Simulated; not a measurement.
# NbH2: energy over two strains, part 2 of 2

How does the energy of NbH₂ (Fm-3m, No. 225; 3 atoms in the cell) change over two coordinates at once? A grid of runs gives the map.

DFT PBE, scalar-relativistic, plane waves, PAW.

## 5. The grid

The energy is mapped over two homogeneous strains (x along [1 0 0], y along [0 1 0], z along [0 0 1] of the conventional cell).

First coordinate, engineering shear strain xy: 9 values from −22.0 %. Second coordinate, strain +e along x and -e along y: 9 values from −15.00 %.

Nothing else is relaxed (fractional coordinates fixed). Energies count from the relaxed crystal. Points are written as (first, second).

Of the runs on the grid, 8 are shown in the steps below; the others differ only in the two coordinates.

## 6. The run at (−11.0 %, 0.00 %)

input.yaml reads:

```yaml
crystal:
  lattice:
    - [-0.1253836671, 2.2797030389, 2.2797030389]
    - [2.2797030389, -0.1253836671, 2.2797030389]
    - [2.1543193718, 2.1543193718, 0.0]
  atoms:
    - { symbol: Nb, position: [0.0, 0.0, 0.0] }
    - { symbol: H, position: [0.25, 0.25, 0.25] }
    - { symbol: H, position: [0.75, 0.75, 0.75] }
basis:
  ecutwfc: 520.0
kpoints:
  mp_grid: { grid: [16, 16, 16] }
hamiltonian:
  xc: pbe
scf:
  occupations: { method: gaussian, width: 0.15 }
output:
  forces: true
  stress: true
  eigenvalues: true
```

Command:

```bash
$ dft run input.yaml --threads 1 --pin off --max-ram 2048MiB --backend cpu --events-out ev --progress --plain --runs-dir out
```

Output (excerpt; [...] marks lines left out):

```text
Warning: RAYON_NUM_THREADS=1 ignored (pool sized by the plan → 1); use --threads N
[...]
Pseudopotentials: kind: paw
Pseudopotential: Nb, paw, valence charge 13, recommended cutoff 420 eV (normal), Nb.paw
Pseudopotential: H, paw, valence charge 1, recommended cutoff 420 eV (normal), H.paw
Functional definition: PBE
[...]
Crystal: 3 atoms, lattice volume = 23.624 Å³
Basis set: ecut = 520 eV, 619 PW (Γ), exchange–correlation on 48×48×48 points (8 copies of the dense FFT grid, shifted against one another)
Bands: 12, of which v1, the nominal top of the filled ones, is band 8 counted from 1 (7 counted from 0)
Symmetry: 8 space group operations
Space group: Immm (ITA 71), of the structure as read, at distance tolerance 2.9e-5 Å
k-points: 621 of 4096
[...]
SCF iter   1: F=—  HF=-4584.651453 eV  |F-HF|=—  |Δ(HF+E_count)|=         —  Δρ=2.69e-3  dr2=1.13e-3  ethr=1.77e-3  ⟨swp⟩=5.0  Hψ=40294  notcnv=0
[...]
SCF iter   6: F=-4584.652151 eV  HF=-4584.652151 eV  |F-HF|=1.33e-10  |Δ(HF+E_count)|=   1.41e-9  Δρ=2.61e-6  dr2=1.02e-9  ethr=1.26e-10  ⟨swp⟩=2.6  Hψ=26675  notcnv=0
[...]
SCF converged after 6 iterations
Free energy (F): -4584.652151 eV
[...]
E sigma→0 (E₀):  -4584.646279 eV
Entropy (-TS):   -0.011745 eV (-3.915 meV/atom)
Fermi energy:    15.241116 eV
[...]
--- Forces (eV/Å), atoms counted from 1 ---
  atom   1  Nb     0.00000000     0.00000000     0.00000000
  atom   2  H      0.00000000     0.00000000     0.52894050
  atom   3  H     -0.00000000    -0.00000000    -0.52894050
[...]
--- Stress (GPa, compression-positive) ---
        2.844487      14.622289       0.000000
       14.622289       2.844487       0.000000
        0.000000       0.000000       2.600663
  P = ⅓ Tr σ = 2.7632 GPa (27.632 kbar)
--- Band table (eV; the first three rows and the last of 621) ---
  k-point 0: bands = ["-40.1731", "-16.0176", "-15.9722", "-15.8335", "4.5341", "13.3163", "13.7101", "13.9932", "14.5385", "16.5627", "16.6143", "27.6089"]
[...]
```

Wall time 5.5 s (1 thread of Intel Xeon 6975P-C (Granite Rapids), shared host); peak memory 0.55 GiB.

Energy on the map's scale: 40 meV/atom.

## 7. Grid point (−5.5 %, 0.00 %)

input.yaml: that of step 6 with these lines changed.

```diff
@@ -2,5 +2,5 @@
   lattice:
-    - [-0.1253836671, 2.2797030389, 2.2797030389]
-    - [2.2797030389, -0.1253836671, 2.2797030389]
-    - [2.1543193718, 2.1543193718, 0.0]
+    - [-0.0626918336, 2.2797030389, 2.2797030389]
+    - [2.2797030389, -0.0626918336, 2.2797030389]
+    - [2.2170112053, 2.2170112053, 0.0]
   atoms:
```

Command:

```bash
$ dft run input.yaml --threads 1 --pin off --max-ram 2048MiB --backend cpu --events-out ev --progress --plain --runs-dir out
```

Output (excerpt; [...] marks lines left out):

```text
Warning: RAYON_NUM_THREADS=1 ignored (pool sized by the plan → 1); use --threads N
[...]
[... 4 set-up lines as earlier in the session ...]
[...]
Crystal: 3 atoms, lattice volume = 23.678 Å³
Basis set: ecut = 520 eV, 631 PW (Γ), exchange–correlation on 48×48×48 points (8 copies of the dense FFT grid, shifted against one another)
Bands: 12, of which v1, the nominal top of the filled ones, is band 8 counted from 1 (7 counted from 0)
[... 2 set-up lines as earlier in the session ...]
k-points: 621 of 4096
[...]
SCF iter   1: F=—  HF=-4584.741426 eV  |F-HF|=—  |Δ(HF+E_count)|=         —  Δρ=2.14e-3  dr2=6.55e-4  ethr=1.77e-3  ⟨swp⟩=5.0  Hψ=40170  notcnv=0
[...]
SCF iter   6: F=-4584.742375 eV  HF=-4584.742375 eV  |F-HF|=9.26e-10  |Δ(HF+E_count)|=   1.00e-8  Δρ=3.16e-6  dr2=1.42e-9  ethr=1.69e-10  ⟨swp⟩=2.5  Hψ=26527  notcnv=0
[...]
SCF converged after 6 iterations
Free energy (F): -4584.742375 eV
[...]
E sigma→0 (E₀):  -4584.736608 eV
Entropy (-TS):   -0.011534 eV (-3.845 meV/atom)
Fermi energy:    15.209569 eV
[...]
--- Forces (eV/Å), atoms counted from 1 ---
  atom   1  Nb    -0.00000000    -0.00000000     0.00000000
  atom   2  H      0.00000000     0.00000000     0.25686738
  atom   3  H     -0.00000000    -0.00000000    -0.25686738
[...]
--- Stress (GPa, compression-positive) ---
        0.761384       7.394643      -0.000000
        7.394643       0.761384      -0.000000
       -0.000000      -0.000000       0.626477
  P = ⅓ Tr σ = 0.7164 GPa (7.164 kbar)
--- Band table (eV; the first three rows and the last of 621) ---
  k-point 0: bands = ["-40.2095", "-16.0259", "-15.9931", "-15.9355", "4.4972", "13.5611", "13.8099", "13.9635", "14.1695", "16.4786", "16.4901", "27.4414"]
[...]
```

Run time: 5.4 s. Hardware: 1 thread of Intel Xeon 6975P-C (Granite Rapids), shared host; peak memory 0.56 GiB.

Energy on the map's scale: 10 meV/atom.

## 8. Grid point (−22.0 %, −11.25 %)

input.yaml: that of step 7 with these lines changed.

```diff
@@ -2,5 +2,5 @@
   lattice:
-    - [-0.0626918336, 2.2797030389, 2.2797030389]
-    - [2.2797030389, -0.0626918336, 2.2797030389]
-    - [2.2170112053, 2.2170112053, 0.0]
+    - [-0.2507673343, 2.5361696308, 2.2797030389]
+    - [2.023236447, -0.2507673343, 2.2797030389]
+    - [1.7724691127, 2.2854022965, 0.0]
   atoms:
```

Command:

```bash
$ dft run input.yaml --threads 1 --pin off --max-ram 2048MiB --backend cpu --events-out ev --progress --plain --runs-dir out
```

Output (excerpt; [...] marks lines left out):

```text
Warning: RAYON_NUM_THREADS=1 ignored (pool sized by the plan → 1); use --threads N
[...]
[... 4 set-up lines as earlier in the session ...]
[...]
Crystal: 3 atoms, lattice volume = 23.109 Å³
Basis set: ecut = 520 eV, 635 PW (Γ), exchange–correlation on 54×48×48 points (8 copies of the dense FFT grid, shifted against one another)
Bands: 12, of which v1, the nominal top of the filled ones, is band 8 counted from 1 (7 counted from 0)
Symmetry: 4 space group operations
Space group: C2/m (ITA 12), of the structure as read, at distance tolerance 2.8e-5 Å
k-points: 1098 of 4096
[...]
SCF iter   1: F=—  HF=-4584.130869 eV  |F-HF|=—  |Δ(HF+E_count)|=         —  Δρ=5.26e-3  dr2=4.17e-3  ethr=1.77e-3  ⟨swp⟩=5.0  Hψ=71485  notcnv=0
[...]
SCF iter   6: F=-4584.130572 eV  HF=-4584.130572 eV  |F-HF|=2.66e-9  |Δ(HF+E_count)|=  8.02e-10  Δρ=8.62e-6  dr2=1.10e-8  ethr=6.67e-10  ⟨swp⟩=5.0  Hψ=47841  notcnv=0
[...]
SCF converged after 6 iterations
Free energy (F): -4584.130572 eV
[...]
E sigma→0 (E₀):  -4584.123396 eV
Entropy (-TS):   -0.014351 eV (-4.784 meV/atom)
Fermi energy:    15.782810 eV
[...]
--- Forces (eV/Å), atoms counted from 1 ---
  atom   1  Nb     0.00000000     0.00000000     0.00000000
  atom   2  H      0.00000000    -0.00000000     1.11440910
  atom   3  H     -0.00000000     0.00000000    -1.11440910
[...]
--- Stress (GPa, compression-positive) ---
       20.337002      25.896794      -0.000000
       25.896791       3.674429       0.000000
       -0.000000       0.000000      12.781075
  P = ⅓ Tr σ = 12.2642 GPa (122.642 kbar)
--- Band table (eV; the first three rows and the last of 1098) ---
  k-point 0: bands = ["-39.7875", "-15.6508", "-15.5573", "-15.3010", "4.7970", "13.0722", "13.5497", "14.8095", "16.0930", "16.4611", "17.7693", "26.6509"]
[...]
```

It took 9.9 s on 1 thread of Intel Xeon 6975P-C (Granite Rapids), shared host; peak memory 0.7 GiB.

On the map this point reads 214 meV/atom.

## 9. Grid point (0.0 %, −11.25 %)

input.yaml: that of step 8 with these lines changed.

```diff
@@ -2,5 +2,5 @@
   lattice:
-    - [-0.2507673343, 2.5361696308, 2.2797030389]
-    - [2.023236447, -0.2507673343, 2.2797030389]
-    - [1.7724691127, 2.2854022965, 0.0]
+    - [0.0, 2.5361696308, 2.2797030389]
+    - [2.023236447, 0.0, 2.2797030389]
+    - [2.023236447, 2.5361696308, 0.0]
   atoms:
```

Command:

```bash
$ dft run input.yaml --threads 1 --pin off --max-ram 2048MiB --backend cpu --events-out ev --progress --plain --runs-dir out
```

Output (excerpt; [...] marks lines left out):

```text
[...]
SCF converged after 6 iterations
Free energy (F): -4584.551623 eV
[...]
E sigma→0 (E₀):  -4584.542769 eV
Entropy (-TS):   -0.017708 eV (-5.903 meV/atom)
Fermi energy:    15.527522 eV
[...]
--- Forces (eV/Å), atoms counted from 1 ---
  atom   1  Nb     0.00000000     0.00000000    -0.00000000
  atom   2  H      0.00000000    -0.00000000    -0.00000000
  atom   3  H     -0.00000000     0.00000000     0.00000000
[...]
--- Stress (GPa, compression-positive) ---
       11.793882      -0.000000      -0.000000
       -0.000000      -9.202533      -0.000000
       -0.000000      -0.000000       2.959092
  P = ⅓ Tr σ = 1.8501 GPa (18.501 kbar)
--- Band table (eV; the first three rows and the last of 621) ---
  k-point 0: bands = ["-39.9826", "-15.8269", "-15.7052", "-15.6789", "4.5910", "13.4348", "14.3889", "14.6552", "15.0573", "15.2404", "17.5177", "26.3959"]
[...]
```

Wall time 5.6 s (1 thread of Intel Xeon 6975P-C (Granite Rapids), shared host); peak memory 0.55 GiB.

On the map this point reads 74 meV/atom.

## 10. The run at (−11.0 %, −11.25 %)

input.yaml: that of step 9 with these lines changed.

```diff
@@ -2,5 +2,5 @@
   lattice:
-    - [0.0, 2.5361696308, 2.2797030389]
-    - [2.023236447, 0.0, 2.2797030389]
-    - [2.023236447, 2.5361696308, 0.0]
+    - [-0.1253836671, 2.5361696308, 2.2797030389]
+    - [2.023236447, -0.1253836671, 2.2797030389]
+    - [1.8978527799, 2.4107859636, 0.0]
   atoms:
```

Command:

```bash
$ dft run input.yaml --threads 1 --pin off --max-ram 2048MiB --backend cpu --events-out ev --progress --plain --runs-dir out
```

Output (excerpt; [...] marks lines left out):

```text
[...]
SCF converged after 6 iterations
Free energy (F): -4584.446993 eV
[...]
E sigma→0 (E₀):  -4584.438572 eV
Entropy (-TS):   -0.016843 eV (-5.614 meV/atom)
Fermi energy:    15.605696 eV
[...]
--- Forces (eV/Å), atoms counted from 1 ---
  atom   1  Nb     0.00000000     0.00000000     0.00000000
  atom   2  H      0.00000000     0.00000000     0.48927641
  atom   3  H     -0.00000000    -0.00000000    -0.48927641
[...]
--- Stress (GPa, compression-positive) ---
       13.468774      12.389933      -0.000000
       12.389934      -6.001704       0.000000
       -0.000000       0.000000       5.760073
  P = ⅓ Tr σ = 4.4090 GPa (44.090 kbar)
--- Band table (eV; the first three rows and the last of 1098) ---
  k-point 0: bands = ["-39.9383", "-15.7911", "-15.6553", "-15.6051", "4.6409", "13.3015", "14.0502", "14.6908", "15.3502", "15.6746", "17.5756", "26.4646"]
[...]
```

Wall time 9.9 s (1 thread of Intel Xeon 6975P-C (Granite Rapids), shared host); peak memory 0.71 GiB.

On the map this point reads 109 meV/atom.

## 11. Point (−16.5 %, 0.00 %)

input.yaml: that of step 10 with these lines changed.

```diff
@@ -2,5 +2,5 @@
   lattice:
-    - [-0.1253836671, 2.5361696308, 2.2797030389]
-    - [2.023236447, -0.1253836671, 2.2797030389]
-    - [1.8978527799, 2.4107859636, 0.0]
+    - [-0.1880755007, 2.2797030389, 2.2797030389]
+    - [2.2797030389, -0.1880755007, 2.2797030389]
+    - [2.0916275382, 2.0916275382, 0.0]
   atoms:
```

Command:

```bash
$ dft run input.yaml --threads 1 --pin off --max-ram 2048MiB --backend cpu --events-out ev --progress --plain --runs-dir out
```

Output (excerpt; [...] marks lines left out):

```text
Warning: RAYON_NUM_THREADS=1 ignored (pool sized by the plan → 1); use --threads N
[...]
[... 4 set-up lines as earlier in the session ...]
[...]
Crystal: 3 atoms, lattice volume = 23.534 Å³
Basis set: ecut = 520 eV, 619 PW (Γ), exchange–correlation on 50×50×48 points (8 copies of the dense FFT grid, shifted against one another)
Bands: 12, of which v1, the nominal top of the filled ones, is band 8 counted from 1 (7 counted from 0)
[... 2 set-up lines as earlier in the session ...]
k-points: 621 of 4096
[...]
SCF iter   1: F=—  HF=-4584.502419 eV  |F-HF|=—  |Δ(HF+E_count)|=         —  Δρ=3.27e-3  dr2=1.84e-3  ethr=1.77e-3  ⟨swp⟩=5.0  Hψ=40502  notcnv=0
[...]
SCF iter   6: F=-4584.502724 eV  HF=-4584.502724 eV  |F-HF|=4.37e-11  |Δ(HF+E_count)|=   6.34e-9  Δρ=3.44e-6  dr2=1.47e-9  ethr=1.96e-10  ⟨swp⟩=2.6  Hψ=26780  notcnv=0
[...]
SCF converged after 6 iterations
Free energy (F): -4584.502724 eV
[...]
E sigma→0 (E₀):  -4584.496213 eV
Entropy (-TS):   -0.013023 eV (-4.341 meV/atom)
Fermi energy:    15.322417 eV
[...]
--- Forces (eV/Å), atoms counted from 1 ---
  atom   1  Nb     0.00000000     0.00000000     0.00000000
  atom   2  H     -0.00000000     0.00000000     0.84470330
  atom   3  H      0.00000000    -0.00000000    -0.84470330
[...]
--- Stress (GPa, compression-positive) ---
        6.060338      21.365013      -0.000000
       21.365013       6.060338      -0.000000
       -0.000000      -0.000000       6.456403
  P = ⅓ Tr σ = 6.1924 GPa (61.924 kbar)
--- Band table (eV; the first three rows and the last of 621) ---
  k-point 0: bands = ["-40.1141", "-15.9755", "-15.9360", "-15.6948", "4.5956", "13.1096", "13.5579", "14.0423", "14.9542", "16.6838", "16.8209", "27.3721"]
[...]
```

Wall time 5.8 s (1 thread of Intel Xeon 6975P-C (Granite Rapids), shared host); peak memory 0.56 GiB.

On the map this point reads 90 meV/atom.

## 12. The run at (−5.5 %, −11.25 %)

input.yaml: that of step 11 with these lines changed.

```diff
@@ -2,5 +2,5 @@
   lattice:
-    - [-0.1880755007, 2.2797030389, 2.2797030389]
-    - [2.2797030389, -0.1880755007, 2.2797030389]
-    - [2.0916275382, 2.0916275382, 0.0]
+    - [-0.0626918336, 2.5361696308, 2.2797030389]
+    - [2.023236447, -0.0626918336, 2.2797030389]
+    - [1.9605446135, 2.4734777972, 0.0]
   atoms:
```

Command:

```bash
$ dft run input.yaml --threads 1 --pin off --max-ram 2048MiB --backend cpu --events-out ev --progress --plain --runs-dir out
```

Output (excerpt; [...] marks lines left out):

```text
[...]
SCF converged after 6 iterations
Free energy (F): -4584.524861 eV
[...]
E sigma→0 (E₀):  -4584.515924 eV
Entropy (-TS):   -0.017874 eV (-5.958 meV/atom)
Fermi energy:    15.546275 eV
[...]
--- Forces (eV/Å), atoms counted from 1 ---
  atom   1  Nb     0.00000000     0.00000000    -0.00000000
  atom   2  H     -0.00000000     0.00000000     0.23715890
  atom   3  H      0.00000000    -0.00000000    -0.23715890
[...]
--- Stress (GPa, compression-positive) ---
       12.140926       6.464723       0.000000
        6.464723      -8.293806       0.000000
        0.000000       0.000000       3.635302
  P = ⅓ Tr σ = 2.4941 GPa (24.941 kbar)
--- Band table (eV; the first three rows and the last of 1098) ---
  k-point 0: bands = ["-39.9715", "-15.8187", "-15.6791", "-15.6733", "4.6033", "13.3967", "14.2790", "14.6638", "15.1349", "15.3745", "17.5321", "26.4134"]
[...]
```

Run time: 9.9 s. Hardware: 1 thread of Intel Xeon 6975P-C (Granite Rapids), shared host; peak memory 0.7 GiB.

On the map this point reads 83 meV/atom.

## 13. Grid point (−16.5 %, −11.25 %)

input.yaml: that of step 12 with these lines changed.

```diff
@@ -2,5 +2,5 @@
   lattice:
-    - [-0.0626918336, 2.5361696308, 2.2797030389]
-    - [2.023236447, -0.0626918336, 2.2797030389]
-    - [1.9605446135, 2.4734777972, 0.0]
+    - [-0.1880755007, 2.5361696308, 2.2797030389]
+    - [2.023236447, -0.1880755007, 2.2797030389]
+    - [1.8351609463, 2.3480941301, 0.0]
   atoms:
```

Command:

```bash
$ dft run input.yaml --threads 1 --pin off --max-ram 2048MiB --backend cpu --events-out ev --progress --plain --runs-dir out
```

Output (excerpt; [...] marks lines left out):

```text
[...]
SCF converged after 6 iterations
Free energy (F): -4584.318490 eV
[...]
E sigma→0 (E₀):  -4584.310980 eV
Entropy (-TS):   -0.015020 eV (-5.007 meV/atom)
Fermi energy:    15.690042 eV
[...]
--- Forces (eV/Å), atoms counted from 1 ---
  atom   1  Nb     0.00000000     0.00000000     0.00000000
  atom   2  H     -0.00000000     0.00000000     0.77789000
  atom   3  H      0.00000000    -0.00000000    -0.77789000
[...]
--- Stress (GPa, compression-positive) ---
       16.033071      18.658189       0.000000
       18.658185      -1.979873       0.000000
        0.000000       0.000000       8.788324
  P = ⅓ Tr σ = 7.6138 GPa (76.138 kbar)
--- Band table (eV; the first three rows and the last of 1098) ---
  k-point 0: bands = ["-39.8786", "-15.7371", "-15.6192", "-15.4803", "4.7044", "13.1851", "13.7973", "14.7373", "15.6745", "16.0472", "17.6526", "26.5462"]
[...]
```

Wall time 10 s (1 thread of Intel Xeon 6975P-C (Granite Rapids), shared host); peak memory 0.7 GiB.

Energy on the map's scale: 151 meV/atom.

## 14. The map

25 points were computed, 56 more follow by symmetry. Energies in meV/atom, from the relaxed crystal:

```
strain +e along x and -e along y (%) ↓, engineering shear strain xy (%) →  −22.0  −16.5  −11.0  −5.5  0.0  5.5  11.0  16.5  22.0
                                                                    15.00    254    191    149   123  114  123   149   191   254
                                                                    11.25    214    151    109    83   74   83   109   151   214
                                                                     7.50    183    120     74    46   36   46    74   120   183
                                                                     3.75    164     98     49    19   10   19    49    98   164
                                                                     0.00    158     90     40    10    0   10    40    90   158
                                                                    −3.75    164     98     49    19   10   19    49    98   164
                                                                    −7.50    183    120     74    46   36   46    74   120   183
                                                                   −11.25    214    151    109    83   74   83   109   151   214
                                                                   −15.00    254    191    149   123  114  123   149   191   254
```

The pressure (GPa) at each point:

```tsv
strain +e along x and -e along y (%) ↓, engineering shear strain xy (%) →	−22.0	−16.5	−11.0	−5.5	0.0	5.5	11.0	16.5	22.0
15.00	13.3	8.7	5.5	3.6	2.9	3.6	5.5	8.7	13.3
11.25	12.3	7.6	4.4	2.5	1.9	2.5	4.4	7.6	12.3
7.50	11.6	6.9	3.5	1.6	0.9	1.6	3.5	6.9	11.6
3.75	11.1	6.4	3.0	0.9	0.3	0.9	3.0	6.4	11.1
0.00	11.0	6.2	2.8	0.7	0.0	0.7	2.8	6.2	11.0
−3.75	11.1	6.4	3.0	0.9	0.3	0.9	3.0	6.4	11.1
−7.50	11.6	6.9	3.5	1.6	0.9	1.6	3.5	6.9	11.6
−11.25	12.3	7.6	4.4	2.5	1.9	2.5	4.4	7.6	12.3
−15.00	13.3	8.7	5.5	3.6	2.9	3.6	5.5	8.7	13.3
```

## 15. Outcome

What follows sums up all 2 parts.

| quantity | value |
| --- | --- |
| relaxed cell (conventional) | a = 4.559 Å, b = 4.559 Å, c = 4.559 Å, α = 90.00°, β = 90.00°, γ = 90.00° |
| space group (0.01 Å) | Fm-3m (No. 225) |
| volume | 7.90 Å³/atom |
| lowest point | (0.0 %, 0.00 %), 0 meV/atom |
| highest computed point | (−22.0 %, −15.00 %), 254 meV/atom above the lowest |
| pressure (GPa) | 0.0 at (0.0 %, 0.00 %) to 13.3 at (−22.0 %, −15.00 %); 0.0 at the lowest point |
| time for all points | 3.5 min on 1 thread, shared host |

In words: Relaxation left the volume within 0.5 % of the start. The lowest computed point is at (0.0 %, 0.00 %), which is the relaxed crystal itself. The grid shows no other well, apart from its symmetry copies. The highest computed point, (−22.0 %, −15.00 %), lies 254 meV/atom above the lowest. Round the minimum the two coordinates are nearly uncoupled. 
